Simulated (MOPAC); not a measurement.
# MNDOD run of C7H12 (1-ethyl-1-cyclopentene)

What is the adiabatic ionisation energy of C7H12 (1-ethyl-1-cyclopentene) at MNDOD? 

The results are computed with MOPAC 23.2.5.

3 further runs of the same task are left out: 1 that didn't finish, 2 set aside as unsound or not needed.

**Experimental background.**

CRC Handbook of Chemistry and Physics quotes, for the gas at 298.15 K: heat of formation -4.7 kcal/mol.

The runs below are set against these values where they give the same quantity.

## Step 1: Starting point

C7H12 has 19 atoms, charge 0, and is taken as a singlet. As SMILES, `CCC1=CCCC1`. All atoms were displaced at random from a relaxed shape. The run starts from this shape.

Some bond lengths: C1–C2 1.526 Å, C2–C3 1.490 Å, C3–C4 1.324 Å, C4–C5 1.488 Å, C5–C6 1.563 Å, C3–C7 1.508 Å, C6–C7 1.520 Å, C1–H8 1.107 Å, C1–H9 1.085 Å, C1–H10 1.098 Å, C2–H11 1.090 Å, C2–H12 1.124 Å, C4–H13 1.076 Å, C5–H14 1.090 Å, C5–H15 1.096 Å, C6–H16 1.109 Å. Some angles: C1–C2–C3 112.5°, C2–C3–C4 127.2°, C2–C3–C7 121.3°, C4–C3–C7 111.3°, C3–C4–C5 113.9°, C4–C5–C6 103.1°, C5–C6–C7 106.8°, C3–C7–C6 104.8°, C1–C2–H11 108.8°, C1–C2–H12 109.3°.

## Step 2: A geometry optimisation at MNDOD

File job.mop:

```
GNORM=0.01 CYCLES=300 MULLIK PRECISE DISP MNDOD AUX(PRECISION=6) THREADS=1
1-ethyl-1-cyclopentene

C     -2.386816    -0.831529    -0.321885
C     -1.051008    -1.428892     0.110680
C      0.066415    -0.447822     0.022611
C      0.938342    -0.313555    -0.964028
C      1.909869     0.795331    -0.762382
C      1.440585     1.436849     0.583681
C      0.254299     0.620346     1.069841
H     -3.200591    -1.576588    -0.234035
H     -2.317872    -0.480211    -1.346191
H     -2.650508     0.020194     0.319504
H     -0.833737    -2.293816    -0.516171
H     -1.128524    -1.777538     1.175908
H      1.015828    -0.983868    -1.801785
H      2.939369     0.444242    -0.691215
H      1.823532     1.523279    -1.577250
H      1.161045     2.499206     0.430011
H      2.275878     1.397728     1.312981
H      0.414897     0.178819     2.047865
H     -0.652240     1.234167     1.182274
```

Started as:

```console
$ mopac job.mop
```

job.out:

```text
MOPAC v23.2.5
MNDOD CALCULATION RESULTS
[...]
 *  GNORM      - EXIT WHEN GRADIENT NORM DROPS BELOW 0.010
[...]
           Empirical Formula: C7 H12  =    19 atoms
      MOLECULAR POINT GROUP   :   C1
[...]
 CYCLE:     1 TIME:   0.016 TIME LEFT:  2.00D  GRAD.:    97.253 HEAT: -9.771051
[...]
 CYCLE:    94 TIME:   0.000 TIME LEFT:  2.00D  GRAD.:     0.007 HEAT: -14.94702
[...]
     SCF FIELD WAS ACHIEVED
[...]
                              SUM =        -14.94702 KCAL/MOL = FINAL HEAT OF FORMATION
          TOTAL ENERGY            =      -1066.01188 EV
          ELECTRONIC ENERGY       =      -4950.49755 EV
          CORE-CORE REPULSION     =       3884.48567 EV
          COSMO AREA              =        153.25 SQUARE ANGSTROMS
          COSMO VOLUME            =        146.91 CUBIC ANGSTROMS
          GRADIENT NORM           =          0.00678          =       0.00156 PER ATOM
          IONIZATION POTENTIAL    =          9.577691 EV
          HOMO LUMO ENERGIES (EV) =         -9.578  0.824
          NO. OF FILLED LEVELS    =         20
          MOLECULAR WEIGHT        =         96.1718         POINT GROUP:  C1
[...]
              NET ATOMIC CHARGES AND DIPOLE CONTRIBUTIONS
  ATOM NO.   TYPE          CHARGE      No. of ELECS.   s-Pop       p-Pop
    1          C           0.031357        3.9686     1.22070     2.74795
    2          C           0.039828        3.9602     1.20254     2.75763
    3          C          -0.137375        4.1374     1.22495     2.91242
    4          C          -0.084476        4.0845     1.23030     2.85417
    5          C           0.011931        3.9881     1.21328     2.77479
    6          C          -0.022418        4.0224     1.22546     2.79695
    7          C           0.029000        3.9710     1.21466     2.75634
    8          H          -0.007185        1.0072     1.00718
    9          H          -0.004204        1.0042     1.00420
   10          H          -0.003819        1.0038     1.00382
   11          H           0.004720        0.9953     0.99528
   12          H           0.005848        0.9942     0.99415
[...]
 DIPOLE           X         Y         Z       TOTAL
 POINT-CHG.    -0.026     0.030    -0.035     0.053
 HYBRID         0.041    -0.026    -0.028     0.055
 SUM            0.014     0.005    -0.062     0.064
[...]
 * JOB ENDED NORMALLY *
[...]
```

It took 0.68 s on 1 thread of Arm Neoverse N1, shared host.

Steps, from the record of the run:

```csv
step,energy from the first frame kept (eV),largest force (eV/Å)
0,0.0000,2.0434
4,-0.1268,1.3417
8,-0.1853,0.6028
12,-0.1978,0.3142
16,-0.2063,0.1873
20,-0.2130,0.1543
24,-0.2171,0.0768
28,-0.2182,0.0402
32,-0.2205,0.0548
36,-0.2216,0.0204
40,-0.2218,0.0148
44,-0.2220,0.0167
48,-0.2228,0.0219
52,-0.2234,0.0156
56,-0.2236,0.0061
60,-0.2233,0.0142
64,-0.2238,0.0177
68,-0.2243,0.0098
72,-0.2244,0.0034
76,-0.2244,0.0012
80,-0.2244,0.0020
84,-0.2244,0.0048
88,-0.2245,0.0005
92,-0.2245,0.0002
93,-0.2245,0.0001
```

After the run. Some bond lengths: C1–C2 1.533 Å, C2–C3 1.502 Å, C3–C4 1.356 Å, C4–C5 1.510 Å, C5–C6 1.549 Å, C3–C7 1.523 Å, C6–C7 1.551 Å, C1–H8 1.110 Å, C1–H9 1.109 Å, C1–H10 1.108 Å, C2–H11 1.116 Å, C2–H12 1.115 Å, C4–H13 1.085 Å, C5–H14 1.111 Å, C5–H15 1.111 Å, C6–H16 1.110 Å. Some angles: C1–C2–C3 114.6°, C2–C3–C4 127.2°, C2–C3–C7 122.3°, C4–C3–C7 110.5°, C3–C4–C5 113.0°, C4–C5–C6 104.7°, C5–C6–C7 106.3°, C3–C7–C6 105.4°, C1–C2–H11 108.7°, C1–C2–H12 108.7°.

## Step 3: The doublet cation: a geometry optimisation at MNDOD

File c7h12.mop:

```
MNDOD GNORM=0.05 CYCLES=300 CHARGE=1 DISP UHF AUX(PRECISION=9) THREADS=1
job C7H12

C -2.432024 1 -0.941324 1 -0.438768 1
C -1.105235 1 -1.386368 1 0.187167 1
C 0.013990 1 -0.393583 1 0.051389 1
C 0.880103 1 -0.270217 1 -0.985266 1
C 1.895077 1 0.828509 1 -0.778868 1
C 1.547691 1 1.428932 1 0.605919 1
C 0.331455 1 0.626626 1 1.136513 1
H -3.202430 1 -1.727854 1 -0.300951 1
H -2.331715 1 -0.758537 1 -1.527585 1
H -2.816107 1 -0.012060 1 0.027792 1
H -0.798764 1 -2.354701 1 -0.275001 1
H -1.276647 1 -1.614161 1 1.265261 1
H 0.898211 1 -0.864424 1 -1.892835 1
H 2.931091 1 0.428284 1 -0.804194 1
H 1.831173 1 1.590999 1 -1.584272 1
H 1.306774 1 2.509110 1 0.523751 1
H 2.408881 1 1.353149 1 1.301713 1
H 0.571270 1 0.127963 1 2.099913 1
H -0.534409 1 1.294347 1 1.331714 1
```

Started as:

```console
$ mopac c7h12.mop
```

c7h12.out:

```text
MOPAC v23.2.5
MNDOD CALCULATION RESULTS
[...]
 *  GNORM      - EXIT WHEN GRADIENT NORM DROPS BELOW 0.050
[...]
           Empirical Formula: C7 H12  =    19 atoms
      MOLECULAR POINT GROUP   :   C1
[...]
 CYCLE:     1 TIME:   0.016 TIME LEFT:  2.00D  GRAD.:   176.970 HEAT:  193.1889
[...]
 CYCLE:    84 TIME:   0.008 TIME LEFT:  2.00D  GRAD.:     0.044 HEAT:  187.7655
[...]
     SCF FIELD WAS ACHIEVED
[...]
                              SUM =        187.76550 KCAL/MOL = FINAL HEAT OF FORMATION
          TOTAL ENERGY            =      -1057.22160 EV
          ELECTRONIC ENERGY       =      -4925.43844 EV
          CORE-CORE REPULSION     =       3868.21684 EV
          COSMO AREA              =        153.81 SQUARE ANGSTROMS
          COSMO VOLUME            =        147.62 CUBIC ANGSTROMS
          GRADIENT NORM           =          0.04447          =       0.01020 PER ATOM
          IONIZATION POTENTIAL    =         15.858087 EV
          ALPHA SOMO LUMO (EV)    =        -15.858 -6.789
          BETA  SOMO LUMO (EV)    =        -17.091 -7.978
          NO. OF ALPHA ELECTRONS  =         20
          NO. OF BETA  ELECTRONS  =         19
          MOLECULAR WEIGHT        =         96.1718         POINT GROUP:  C1
[...]
              NET ATOMIC CHARGES AND DIPOLE CONTRIBUTIONS
  ATOM NO.   TYPE          CHARGE      No. of ELECS.   s-Pop       p-Pop
    1          C           0.033419        3.9666     1.22409     2.74249
    2          C          -0.054344        4.0543     1.21741     2.83694
    3          C           0.164959        3.8350     1.28654     2.54850
    4          C           0.152948        3.8471     1.28773     2.55932
    5          C          -0.067245        4.0672     1.22315     2.84409
    6          C          -0.031153        4.0312     1.22716     2.80399
    7          C          -0.059238        4.0592     1.22639     2.83284
    8          H           0.050502        0.9495     0.94950
    9          H           0.014287        0.9857     0.98571
   10          H           0.023179        0.9768     0.97682
   11          H           0.065747        0.9343     0.93425
   12          H           0.071529        0.9285     0.92847
[...]
 DIPOLE           X         Y         Z       TOTAL
 POINT-CHG.     0.918    -0.504    -0.913     1.389
 HYBRID         0.111    -0.206    -0.105     0.256
 SUM            1.029    -0.710    -1.017     1.612
[...]
                    (S**2)  =    0.753833
[...]
 * JOB ENDED NORMALLY *
[...]
```

It took 0.72 s on 1 thread of Arm Neoverse N1, shared host.

Step by step:

```csv
step,energy from the first frame kept (eV),largest force (eV/Å)
0,0.0000,5.4935
4,-0.2313,0.1608
8,-0.2335,0.1072
12,-0.2342,0.0717
16,-0.2343,0.0636
20,-0.2344,0.0298
24,-0.2345,0.0094
28,-0.2345,0.0212
32,-0.2347,0.0198
36,-0.2348,0.0192
40,-0.2348,0.0185
44,-0.2349,0.0031
48,-0.2349,0.0024
52,-0.2349,0.0040
56,-0.2350,0.0014
60,-0.2350,0.0061
64,-0.2350,0.0351
68,-0.2350,0.0282
72,-0.2351,0.0038
76,-0.2352,0.0023
80,-0.2352,0.0058
83,-0.2352,0.0009
```

After the run. Some bond lengths: C1–C2 1.544 Å, C2–C3 1.493 Å, C3–C4 1.446 Å, C4–C5 1.496 Å, C5–C6 1.549 Å, C3–C7 1.511 Å, C6–C7 1.551 Å, C1–H8 1.108 Å, C1–H9 1.108 Å, C1–H10 1.107 Å, C2–H11 1.116 Å, C2–H12 1.115 Å, C4–H13 1.088 Å, C5–H14 1.115 Å, C5–H15 1.115 Å, C6–H16 1.110 Å. Some angles: C1–C2–C3 114.0°, C2–C3–C4 125.8°, C2–C3–C7 125.2°, C4–C3–C7 109.0°, C3–C4–C5 111.6°, C4–C5–C6 106.0°, C5–C6–C7 106.7°, C3–C7–C6 106.7°, C1–C2–H11 108.6°, C1–C2–H12 108.5°.

## Step 4: Results

At MNDOD:

| quantity | value |
| --- | --- |
| run 1, MNDOD: total energy at the end | -39.17521 Eh |
| run 1, MNDOD: dipole moment | 0.06 D |
| run 1, MNDOD: HOMO energy | -9.58 eV |
| run 1, MNDOD: LUMO energy | 0.82 eV |
| run 1, MNDOD: HOMO–LUMO gap | 10.40 eV |
| run 1, MNDOD: heat of formation | -14.9 kcal/mol |
| doublet cation: total energy at the end | -38.85218 Eh |
| doublet cation: HOMO energy (over α and β) | -15.86 eV |
| doublet cation: LUMO energy (over α and β) | -7.98 eV |
| doublet cation: heat of formation | 187.8 kcal/mol |
| doublet cation: ⟨S²⟩ | 0.754 |
| adiabatic ionisation energy (to the doublet cation, no zero-point term) | 8.790 eV |

The adiabatic ionisation energy (to the doublet cation, no zero-point term) is 8.79 eV (203 kcal/mol). The optimisation (run 1, MNDOD) took 93 steps and changed the energy by -0.224 eV. Mulliken charges (run 1, MNDOD) run from -0.15 on C3 to +0.11 on H13. The measured heat of formation at 298 K is -4.7 kcal/mol (CRC Handbook of Chemistry and Physics); the method is off by -10.2 kcal/mol. The optimisation (doublet cation) took 83 steps and changed the energy by -0.235 eV.
